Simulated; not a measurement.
# Si: a listed cell, distorted in several ways, part 2 of 2

How do energy, forces, pressure and gap of Si change under swapped elements, other functionals? Each case is one self-consistent run.

DFT PBE, scalar-relativistic, plane waves, PAW. The steps go on from the part before.

## 6. Changing settings: eigensolver.kind davidson

File input.yaml:

```yaml
crystal:
  lattice:
    - [2.5310774832, 0.0, 0.0]
    - [-1.2655387416, 2.1919773994, 0.0]
    - [0.0, 0.0, 2.3821530511]
  atoms:
    - { symbol: Si, position: [0.0, 0.0, 0.0] }
basis:
  ecutwfc: 500
kpoints:
  mp_grid: { grid: [18, 18, 16] }
hamiltonian:
  xc: r2scan
scf:
  occupations: { method: gaussian, width: 0.1 }
  eigensolver: { kind: davidson }
output:
  forces: true
  eigenvalues: true
  stress: true
```

Command:

```bash
$ dft run input.yaml --threads 1 --pin off --max-ram 1331MiB --backend cpu --events-out ev --progress --plain --runs-dir out
```

Log:

```text
Warning: RAYON_NUM_THREADS=1 ignored (pool sized by the plan → 1); use --threads N
Engine: dft, x86_64-unknown-linux-gnu
Pseudopotentials: kind: paw
Pseudopotential: Si, paw, valence charge 4, recommended cutoff 500 eV (meta_gga), Si.paw
Functional definition: r2SCAN
  parameter k0 = 0.174
  parameter k1 = 0.065
  parameter a1 = 4.9479
  exchange = r2scan_x(k0 = k0, k1 = k1, a1 = a1)
  correlation = r2scan_c
Crystal: 1 atoms, lattice volume = 13.216 Å³
Basis set: ecut = 500 eV, 327 PW (Γ), exchange–correlation on 80×80×72 points (64 copies of the dense FFT grid, shifted against one another)
Bands: 6, of which v1, the nominal top of the filled ones, is band 2 counted from 1 (1 counted from 0)
Symmetry: 24 space group operations
Space group: P6/mmm (ITA 191), of the structure as read, at distance tolerance 2.4e-5 Å
k-points: 333 of 5184
Non-local potential: Si, projectors of the file, l = 0: 2, l = 1: 2, l = 2: 2
PAW form: soft (Blöchl's): semilocal exchange-correlation on the pseudo side does not see the compensation charge
PAW frozen core: Si, regenerated for the run's functional (the file was generated under x = pbe(κ = 0.804, μ = 0.2195149727645171), c = pbe(β = 0.06672455060314922))
PAW one-centre angular grid: Si, 302 points (default); XC on 160 Gauss nodes
Initial density: superposition of atomic densities (neutral atoms: chi_scale 0, normalization atom), corrected by the library's trained network
Initial wavefunctions: pseudopotential atomic-orbital guess
Functional: x = r2scan, c = r2scan; τ floored in thin density (d = 2e-4 eV/Å³)
SCF iter   1: F=—  HF=-638.512731 eV  |F-HF|=—  |Δ(HF+E_count)|=         —  Δρ=5.51e-3  dr2=2.62e-3  dr2_τ=9.00e-3  ethr=1.77e-3  ⟨swp⟩=6.4  Hψ=9861  notcnv=3
preconditioner: auto → none  [metal: Δε(μ)=0.019 eV  Ē_g=15.782 eV  σ=0.100 eV  W_gap=0.11  n_scr=0 (ndim 8)  ℏωp=20.4 eV  f_vac=0.000  D(μ)=0.47/eV (n_scr^D=0)]
SCF iter   2: F=—  HF=-638.539804 eV  |F-HF|=—  |Δ(HF+E_count)|=   2.71e-2  Δρ=3.64e-3  dr2=1.05e-3  dr2_τ=5.24e-6  ethr=6.54e-5  ⟨swp⟩=3.1  Hψ=4859  notcnv=0  defer=11
iter 3 solved again at ethr=5.51e-7 eV; its pass at ethr=2.62e-5 eV (dr2=2.20e-5 eV) is discarded
SCF iter   3: F=—  HF=-638.540861 eV  |F-HF|=—  |Δ(HF+E_count)|=   1.06e-3  Δρ=4.83e-4  dr2=2.18e-5  dr2_τ=2.19e-6  ethr=5.51e-7  ⟨swp⟩=2.2  Hψ=6267  notcnv=0  defer=1
SCF iter   4: F=—  HF=-638.540905 eV  |F-HF|=—  |Δ(HF+E_count)|=   4.40e-5  Δρ=5.36e-5  dr2=1.97e-7  dr2_τ=5.97e-9  ethr=5.44e-7  ⟨swp⟩=3.0  Hψ=3356  notcnv=0
iter 5 did not close the SCF: its close was put off for the readings that it lacked (scf_convergence_deferred on its scf_iter line)
SCF iter   5: F=-638.540905 eV  HF=-638.540905 eV  |F-HF|=1.31e-8  |Δ(HF+E_count)|=   4.69e-7  Δρ=1.03e-5  dr2=9.05e-9  dr2_τ=8.95e-11  ethr=4.93e-9  ⟨swp⟩=3.0  Hψ=3342  notcnv=0
SCF iter   6: F=-638.540905 eV  HF=-638.540905 eV  |F-HF|=2.80e-10  |Δ(HF+E_count)|=   1.48e-8  Δρ=1.44e-6  dr2=1.33e-10  dr2_τ=3.27e-12  ethr=2.26e-10  ⟨swp⟩=3.0  Hψ=3361  notcnv=0
the search or the solves at the SCF's close seem to have found levels that the self-consistency loop had missed (the run counts 8). By its estimate they hold under 1e-12 electrons; where the run keeps them, the occupations were computed again with them
SCF 1 converged in 6 iterations: F = -638.540905 eV  dr2 = 1.33e-10
  Residual-converged pass: ⟨swp⟩=2.2  Hψ=2748  notcnv=0  max |occ|·‖R‖ = 6.7e-6 eV (tolerance 6.7e-6 eV)  dr2=1.34e-10  dr2_τ=3.32e-12  dr2_onsite=5.08e-12  max |Δocc| = 5.2e-10
SCF converged after 6 iterations
Free energy (F): -638.540905 eV
Harris-Foulkes:  -638.540905 eV  (|F-HF|=2.80e-10)
Internal energy: -638.538671 eV  (E = F + TS)
E sigma→0 (E₀):  -638.539788 eV
Entropy (-TS):   -0.002235 eV (-2.235 meV/atom)
Fermi energy:    11.762553 eV
--- Per-component energies (eV) ---
  E_band       = 21.731956
  E_kinetic    = 44.099249
  E_local      = 3.539547  (includes V_loc(G=0)·N_el)
  E_nonlocal   = 25.029052
  E_hartree    = 0.859317
  E_xc         = -53.234127
  E_vxc        = -52.457228  (∫ρ·V_xc dr)
  E_paw        = -519.380249  (= ΣΔE_a)
  E_vpaw       = -2.374779  (= ΣTr[D̂ρ^β])
  E_aug_tail   = 0.000005  (compensation charges beyond the density's cutoff)
  E_vtau       = 2.177489  (kinetic-family band-sum trace: ∫τ·v_τ [+ j·A + Jᵃ·Aᵃ] dr)
  E_ewald      = -139.375031
  E_core_change = -0.076433  (= ΣΔE_core)
  E_smearing   = -0.002235  (= −TS)
  E_closure    = 0.000000  (closes the sum)
  Σ components = -638.540905   (vs F -638.540905, Δ=0.00e0)
--- Forces (eV/Å), atoms counted from 1 ---
  atom   1  Si     0.00000000     0.00000000     0.00000000
  max |Σ_I F_I| component: 0.00e0 eV/Å
--- Stress (GPa, compression-positive) ---
       16.122160      -0.000000       0.000000
       -0.000000      16.122160       0.000000
        0.000000       0.000000      22.382883
  P = ⅓ Tr σ = 18.2091 GPa (182.091 kbar)
--- Band table (eV; the first three rows and the last of 333) ---
  k-point 0: bands = ["-4.1929", "19.6821", "20.9655", "24.0890", "24.0890", "25.1645"]
  k-point 1: bands = ["-4.0888", "17.6608", "22.9503", "24.1695", "24.1695", "25.2482"]
  k-point 2: bands = ["-3.7772", "15.1512", "24.4109", "24.4109", "25.3281", "25.4956"]
  k-point 332: bands = ["10.5487", "10.7056", "10.7056", "14.3511", "15.5857", "15.5857"]
```

It took 2.8 s on 1 thread of an x86-64 CPU, shared host; peak memory 0.42 GiB.

```csv
run,ending,energy change,pressure (GPa),gap (eV),force (eV/Å),cycles,time
step 5,converged,0,18.2,0.00,0.00,6,2.7 s
variant,converged,0.0 meV/atom,18.2,0.00,0.00,6,2.8 s
```

Energy and cycle count are those of the reference, so the change (solver) left the result and the number of cycles as they were.

## 7. One element swapped, cell strained: Si → Sn, first probe

Against the listed cell: Sn takes all sites of Si, and lengths are scaled by 1.151 as a first guess of the size; strain xx, yy, zz, yz, xz, xy = +3.9, +3.9, +3.9, +0.0, +0.0, +0.0 %.

File input.yaml:

```yaml
crystal:
  lattice:
    - [3.1358608024, 0.0, 0.0]
    - [-1.5679304013, 2.7157351176, 0.0]
    - [0.0, 0.0, 2.9513519155]
  atoms:
    - { symbol: Sn, position: [0.0, 0.0, 0.0] }
basis:
  ecutwfc: 420
kpoints:
  mp_grid: { grid: [6, 6, 6] }
hamiltonian:
  xc: pbe
scf:
  occupations: { method: gaussian, width: 0.1 }
output:
  forces: true
  stress: true
  eigenvalues: true
```

Command:

```bash
$ dft run input.yaml --threads 1 --pin off --max-ram 1331MiB --backend cpu --events-out ev --progress --plain --runs-dir out
```

Log:

```text
[... 29 lines left out ...]
SCF 1 converged in 6 iterations: F = -6024.123476 eV  dr2 = 7.81e-9
SCF converged after 6 iterations
Free energy (F): -6024.123476 eV
Harris-Foulkes:  -6024.123476 eV  (|F-HF|=1.09e-8)
Internal energy: -6024.119315 eV  (E = F + TS)
E sigma→0 (E₀):  -6024.121396 eV
Entropy (-TS):   -0.004161 eV (-4.161 meV/atom)
Fermi energy:    12.455589 eV
--- Per-component energies (eV) ---
  E_band       = -66.541055
  E_kinetic    = 187.880405
  E_local      = -794.296248  (includes V_loc(G=0)·N_el)
  E_nonlocal   = -32.258380
  E_hartree    = 512.183589
  E_xc         = -383.226194
  E_vxc        = -96.958684  (∫ρ·V_xc dr)
  E_paw        = -4136.337398  (= ΣΔE_a)
  E_vpaw       = -355.278976  (= ΣTr[D̂ρ^β])
  E_aug_tail   = -0.000000  (compensation charges beyond the density's cutoff)
  E_ewald      = -1378.065087
  E_smearing   = -0.004161  (= −TS)
  E_closure    = -0.000000  (closes the sum)
  Σ components = -6024.123476   (vs F -6024.123476, Δ=0.00e0)
--- Forces (eV/Å), atoms counted from 1 ---
  atom   1  Sn     0.00000000     0.00000000     0.00000000
  max |Σ_I F_I| component: 4.93e-32 eV/Å
--- Stress (GPa, compression-positive) ---
        6.202717      -0.000000      -0.000000
        0.000000       6.202717       0.000000
       -0.000000       0.000000      10.051338
  P = ⅓ Tr σ = 7.4856 GPa (74.856 kbar)
--- Band table (eV; the first three rows and the last of 28) ---
  k-point 0: bands = ["-9.8697", "-9.6145", "-9.6145", "-9.3669", "-9.3669", "0.2228", "17.6089", "19.6197", "19.6197", "21.1097", "23.0124"]
  k-point 1: bands = ["-9.7655", "-9.6094", "-9.6094", "-9.4028", "-9.4028", "0.7143", "13.6622", "20.2051", "20.2051", "23.4084", "24.2107"]
  k-point 2: bands = ["-9.5992", "-9.5992", "-9.5569", "-9.4738", "-9.4738", "2.1677", "9.1964", "21.7376", "21.7376", "24.4739", "24.8206"]
  k-point 27: bands = ["-9.6249", "-9.6249", "-9.4783", "-9.4783", "-9.2388", "9.9416", "10.9054", "11.6500", "11.6500", "16.3327", "16.3327"]
```

Wall time 0.51 s (1 thread of an x86-64 CPU, shared host); peak memory 0.37 GiB.

## 8. Substitution of an element, cell strained: Si → Sn

Edit input.yaml of step 7 so:

```diff
@@ -10,3 +10,3 @@
 kpoints:
-  mp_grid: { grid: [6, 6, 6] }
+  mp_grid: { grid: [15, 15, 14] }
 hamiltonian:
@@ -19 +19,2 @@
   eigenvalues: true
+  populations: true
```

Command:

```bash
$ dft run input.yaml --threads 1 --pin off --max-ram 1331MiB --backend cpu --events-out ev --progress --plain --runs-dir out
```

Log:

```text
Warning: RAYON_NUM_THREADS=1 ignored (pool sized by the plan → 1); use --threads N
[... 2 set-up lines as earlier in the session ...]
Pseudopotential: Sn, paw, valence charge 14, recommended cutoff 420 eV (normal), Sn.paw
Functional definition: PBE
  parameter kappa = 0.804
  parameter beta = 0.06672455060314922
  exchange = pbe_x(kappa = kappa, mu = beta*pi^2/3)
  correlation = pbe_c(beta = beta)
Crystal: 1 atoms, lattice volume = 25.134 Å³
Basis set: ecut = 420 eV, 489 PW (Γ), exchange–correlation on 48×48×40 points (8 copies of the dense FFT grid, shifted against one another)
Bands: 11, of which v1, the nominal top of the filled ones, is band 7 counted from 1 (6 counted from 0)
[... 1 set-up line as earlier in the session ...]
Space group: P6/mmm (ITA 191), of the structure as read, at distance tolerance 2.9e-5 Å
k-points: 216 of 3150
Non-local potential: Sn, projectors of the file, l = 0: 2, l = 1: 2, l = 2: 2, l = 3: 2
[... 1 set-up line as earlier in the session ...]
PAW one-centre angular grid: Sn, 590 points (default); XC on 64 Gauss nodes
[... 2 set-up lines as earlier in the session ...]
Functional: x = pbe(κ = 0.804, μ = 0.2195149727645171), c = pbe(β = 0.06672455060314922)
SCF iter   1: F=—  HF=-6024.105363 eV  |F-HF|=—  |Δ(HF+E_count)|=         —  Δρ=5.93e-4  dr2=8.34e-5  ethr=1.77e-3  ⟨swp⟩=5.0  Hψ=14034  notcnv=0
preconditioner: auto → none  [metal: Δε(μ)=0.015 eV  Ē_g=23.607 eV  σ=0.100 eV  W_gap=0.08  n_scr=8 (ndim 8)  ℏωp=27.7 eV  f_vac=0.000  D(μ)=0.53/eV (n_scr^D=0)  sad-step TF]
SCF iter   2: F=—  HF=-6024.104929 eV  |F-HF|=—  |Δ(HF+E_count)|=   4.34e-4  Δρ=5.53e-4  dr2=6.02e-5  ethr=5.96e-7  ⟨swp⟩=2.3  Hψ=5449  notcnv=0
SCF iter   3: F=—  HF=-6024.104926 eV  |F-HF|=—  |Δ(HF+E_count)|=   3.20e-6  Δρ=1.25e-4  dr2=2.13e-6  ethr=4.30e-7  ⟨swp⟩=2.0  Hψ=3804  notcnv=0
SCF iter   4: F=—  HF=-6024.104930 eV  |F-HF|=—  |Δ(HF+E_count)|=   3.27e-6  Δρ=5.58e-5  dr2=6.15e-7  ethr=1.52e-8  ⟨swp⟩=2.0  Hψ=2780  notcnv=0
SCF iter   5: F=—  HF=-6024.104929 eV  |F-HF|=—  |Δ(HF+E_count)|=   1.66e-7  Δρ=2.73e-5  dr2=1.13e-7  ethr=4.39e-9  ⟨swp⟩=2.2  Hψ=3827  notcnv=0
SCF iter   6: F=-6024.104929 eV  HF=-6024.104929 eV  |F-HF|=2.44e-9  |Δ(HF+E_count)|=   7.78e-8  Δρ=3.43e-6  dr2=1.78e-9  ethr=7.14e-10  ⟨swp⟩=5.0  Hψ=9553  notcnv=0
SCF 1 converged in 6 iterations: F = -6024.104929 eV  dr2 = 1.78e-9
SCF converged after 6 iterations
Free energy (F): -6024.104929 eV
Harris-Foulkes:  -6024.104929 eV  (|F-HF|=2.44e-9)
Internal energy: -6024.102268 eV  (E = F + TS)
E sigma→0 (E₀):  -6024.103599 eV
Entropy (-TS):   -0.002661 eV (-2.661 meV/atom)
Fermi energy:    11.974646 eV
--- Per-component energies (eV) ---
  E_band       = -66.534028
  E_kinetic    = 187.893772
  E_local      = -794.282616  (includes V_loc(G=0)·N_el)
  E_nonlocal   = -32.259893
  E_hartree    = 512.161598
  E_xc         = -383.235990
  E_vxc        = -96.968494  (∫ρ·V_xc dr)
  E_paw        = -4136.314052  (= ΣΔE_a)
  E_vpaw       = -355.238337  (= ΣTr[D̂ρ^β])
  E_aug_tail   = -0.000000  (compensation charges beyond the density's cutoff)
  E_ewald      = -1378.065087
  E_smearing   = -0.002661  (= −TS)
  E_closure    = -0.000000  (closes the sum)
  Σ components = -6024.104929   (vs F -6024.104929, Δ=0.00e0)
--- Forces (eV/Å), atoms counted from 1 ---
  atom   1  Sn     0.00000000     0.00000000     0.00000000
  max |Σ_I F_I| component: 6.57e-32 eV/Å
--- Stress (GPa, compression-positive) ---
        7.740857       0.000000      -0.000000
       -0.000000       7.740857       0.000000
       -0.000000       0.000000       7.531263
  P = ⅓ Tr σ = 7.6710 GPa (76.710 kbar)
--- Band table (eV; the first three rows and the last of 216) ---
  k-point 0: bands = ["-9.8562", "-9.6287", "-9.6287", "-9.3605", "-9.3605", "0.2209", "17.6133", "19.6215", "19.6215", "21.1143", "22.9926"]
  k-point 1: bands = ["-9.8357", "-9.6277", "-9.6277", "-9.3676", "-9.3676", "0.3110", "16.3973", "19.7314", "19.7314", "22.3281", "23.0654"]
  k-point 2: bands = ["-9.7782", "-9.6249", "-9.6249", "-9.3875", "-9.3875", "0.5819", "14.3613", "20.0535", "20.0535", "23.2842", "23.9342"]
  k-point 215: bands = ["-9.6183", "-9.6183", "-9.4925", "-9.4925", "-9.2263", "9.9364", "10.9396", "11.6274", "11.6274", "16.3404", "16.3404"]
--- Löwdin populations: 1 site ---
  site symbol       q [e]
     0     Sn     13.9655
  spilling = 0.002465 (of n_electrons = 14.000000)
```

Wall time 2.4 s (1 thread of an x86-64 CPU, shared host); peak memory 0.43 GiB.

Site by site:

```csv
atom,Löwdin electrons
Sn1,13.97
```

## 9. Changed: symmetry.detect false, mp_grid.shift [0.5, 0.5, 0.5], accuracy low

File input.yaml:

```yaml
crystal:
  lattice:
    - [3.1358608024, 0.0, 0.0]
    - [-1.5679304013, 2.7157351176, 0.0]
    - [0.0, 0.0, 2.9513519155]
  atoms:
    - { symbol: Sn, position: [0.0, 0.0, 0.0] }
  symmetry: { detect: false }
basis:
  ecutwfc: 420
kpoints:
  mp_grid: { grid: [15, 15, 14], shift: [0.5, 0.5, 0.5] }
hamiltonian:
  xc: pbe
scf:
  occupations: { method: gaussian, width: 0.1 }
output:
  forces: true
  eigenvalues: true
  stress: true
accuracy: low
```

Command:

```bash
$ dft run input.yaml --threads 1 --pin off --max-ram 1331MiB --backend cpu --events-out ev --progress --plain --runs-dir out
```

Log:

```text
Warning: RAYON_NUM_THREADS=1 ignored (pool sized by the plan → 1); use --threads N
[... 8 set-up lines as earlier in the session ...]
Crystal: 1 atoms, lattice volume = 25.134 Å³
Basis set: ecut = 420 eV, 489 PW (Γ), exchange–correlation on 48×48×40 points (8 copies of the dense FFT grid, shifted against one another)
Bands: 11, of which v1, the nominal top of the filled ones, is band 7 counted from 1 (6 counted from 0)
Symmetry: 1 space group operations
k-points: 1575 of 3150 (time reversal used)
[... 6 set-up lines as earlier in the session ...]
SCF iter   1: F=—  HF=-6024.101318 eV  |F-HF|=—  |Δ(HF+E_count)|=         —  Δρ=7.86e-4  dr2=1.63e-4  ethr=1.77e-3  ⟨swp⟩=5.0  Hψ=102752  notcnv=0
preconditioner: auto → none  [metal: Δε(μ)=0.014 eV  Ē_g=23.603 eV  σ=0.100 eV  W_gap=0.08  n_scr=8 (ndim 8)  ℏωp=27.7 eV  f_vac=0.000  D(μ)=0.45/eV (n_scr^D=0)  sad-step TF]
SCF iter   2: F=—  HF=-6024.100890 eV  |F-HF|=—  |Δ(HF+E_count)|=   4.28e-4  Δρ=6.88e-4  dr2=1.05e-4  ethr=1.17e-6  ⟨swp⟩=2.0  Hψ=39241  notcnv=0
SCF iter   3: F=—  HF=-6024.100895 eV  |F-HF|=—  |Δ(HF+E_count)|=   4.42e-6  Δρ=1.78e-4  dr2=6.66e-6  ethr=7.48e-7  ⟨swp⟩=2.0  Hψ=27547  notcnv=0
SCF iter   4: F=—  HF=-6024.100897 eV  |F-HF|=—  |Δ(HF+E_count)|=   2.47e-6  Δρ=8.91e-5  dr2=1.48e-6  ethr=4.76e-8  ⟨swp⟩=2.4  Hψ=28184  notcnv=0
SCF iter   5: F=—  HF=-6024.100897 eV  |F-HF|=—  |Δ(HF+E_count)|=   7.30e-7  Δρ=3.94e-5  dr2=2.25e-7  ethr=1.06e-8  ⟨swp⟩=2.2  Hψ=27134  notcnv=0
SCF iter   6: F=-6024.100896 eV  HF=-6024.100896 eV  |F-HF|=1.24e-9  |Δ(HF+E_count)|=   1.51e-7  Δρ=2.73e-6  dr2=1.09e-9  ethr=7.14e-10  ⟨swp⟩=5.6  Hψ=82857  notcnv=0
SCF 1 converged in 6 iterations: F = -6024.100896 eV  dr2 = 1.09e-9
SCF converged after 6 iterations
Free energy (F): -6024.100896 eV
Harris-Foulkes:  -6024.100896 eV  (|F-HF|=1.24e-9)
Internal energy: -6024.098667 eV  (E = F + TS)
E sigma→0 (E₀):  -6024.099782 eV
Entropy (-TS):   -0.002229 eV (-2.229 meV/atom)
Fermi energy:    11.981055 eV
--- Per-component energies (eV) ---
  E_band       = -66.547791
  E_kinetic    = 187.884358
  E_local      = -794.240446  (includes V_loc(G=0)·N_el)
  E_nonlocal   = -32.271201
  E_hartree    = 512.104133
  E_xc         = -383.258291
  E_vxc        = -96.990773  (∫ρ·V_xc dr)
  E_paw        = -4136.252132  (= ΣΔE_a)
  E_vpaw       = -355.136816  (= ΣTr[D̂ρ^β])
  E_aug_tail   = -0.000000  (compensation charges beyond the density's cutoff)
  E_ewald      = -1378.065087
  E_smearing   = -0.002229  (= −TS)
  E_closure    = 0.000000  (closes the sum)
  Σ components = -6024.100896   (vs F -6024.100896, Δ=0.00e0)
--- Forces (eV/Å), atoms counted from 1 ---
  atom   1  Sn    -0.00000000     0.00000000     0.00000000
  max |Σ_I F_I| component: 2.18e-9 eV/Å
--- Stress (GPa, compression-positive) ---
        7.663084       0.434573       0.000000
        0.434573       8.164885       0.000000
        0.000000       0.000000       7.497129
  P = ⅓ Tr σ = 7.7750 GPa (77.750 kbar)
--- Band table (eV; the first three rows and the last of 1575) ---
  k-point 0: bands = ["-9.8483", "-9.6315", "-9.6211", "-9.3664", "-9.3651", "0.3136", "17.3100", "18.8659", "19.3302", "21.6331", "22.3792"]
  k-point 1: bands = ["-9.8082", "-9.6295", "-9.6192", "-9.3805", "-9.3790", "0.4940", "15.4666", "19.0914", "19.5414", "22.5274", "23.4297"]
  k-point 2: bands = ["-9.7359", "-9.6259", "-9.6156", "-9.4057", "-9.4039", "0.8551", "13.3925", "19.4963", "19.9512", "22.8202", "24.5579"]
  k-point 1574: bands = ["-9.6953", "-9.6702", "-9.5387", "-9.3485", "-9.2199", "8.5049", "9.5000", "10.4655", "14.9955", "18.3139", "22.1618"]
```

It took 22 s on 1 thread of an x86-64 CPU, shared host; peak memory 0.93 GiB.

```csv
run,ending,energy change,pressure (GPa),gap (eV),force (eV/Å),cycles,time
step 8,converged,0,7.7,0.00,0.00,6,2.4 s
variant,converged,+4.0 meV/atom,7.8,0.00,0.00,6,22 s
```

Changing the use of symmetry, k-point mesh and accuracy level moves the energy by +4.0 meV/atom. Cost: 22 s against 2.4 s. The variant is not converged in its settings.

## 10. Summary of results

The summary covers parts 1 to 2.

| step | case | energy (meV/atom) | pressure (GPa) | largest force (eV/Å) | gap on the mesh (eV) |
| --- | --- | --- | --- | --- | --- |
| 2 | another functional, on a distorted cell: r2SCAN | n/a | 11.6 | 0.00 | 0.00 |
| 5 | functional and cell changed: r2SCAN | n/a | 18.2 | 0.00 | 0.00 |
| 8 | substitution of an element, cell strained: Si → Sn | n/a | 7.7 | 0.00 | 0.00 |

Other atoms or functionals have another zero of energy (n/a). A gap of 0.00 means none on the mesh at this level.
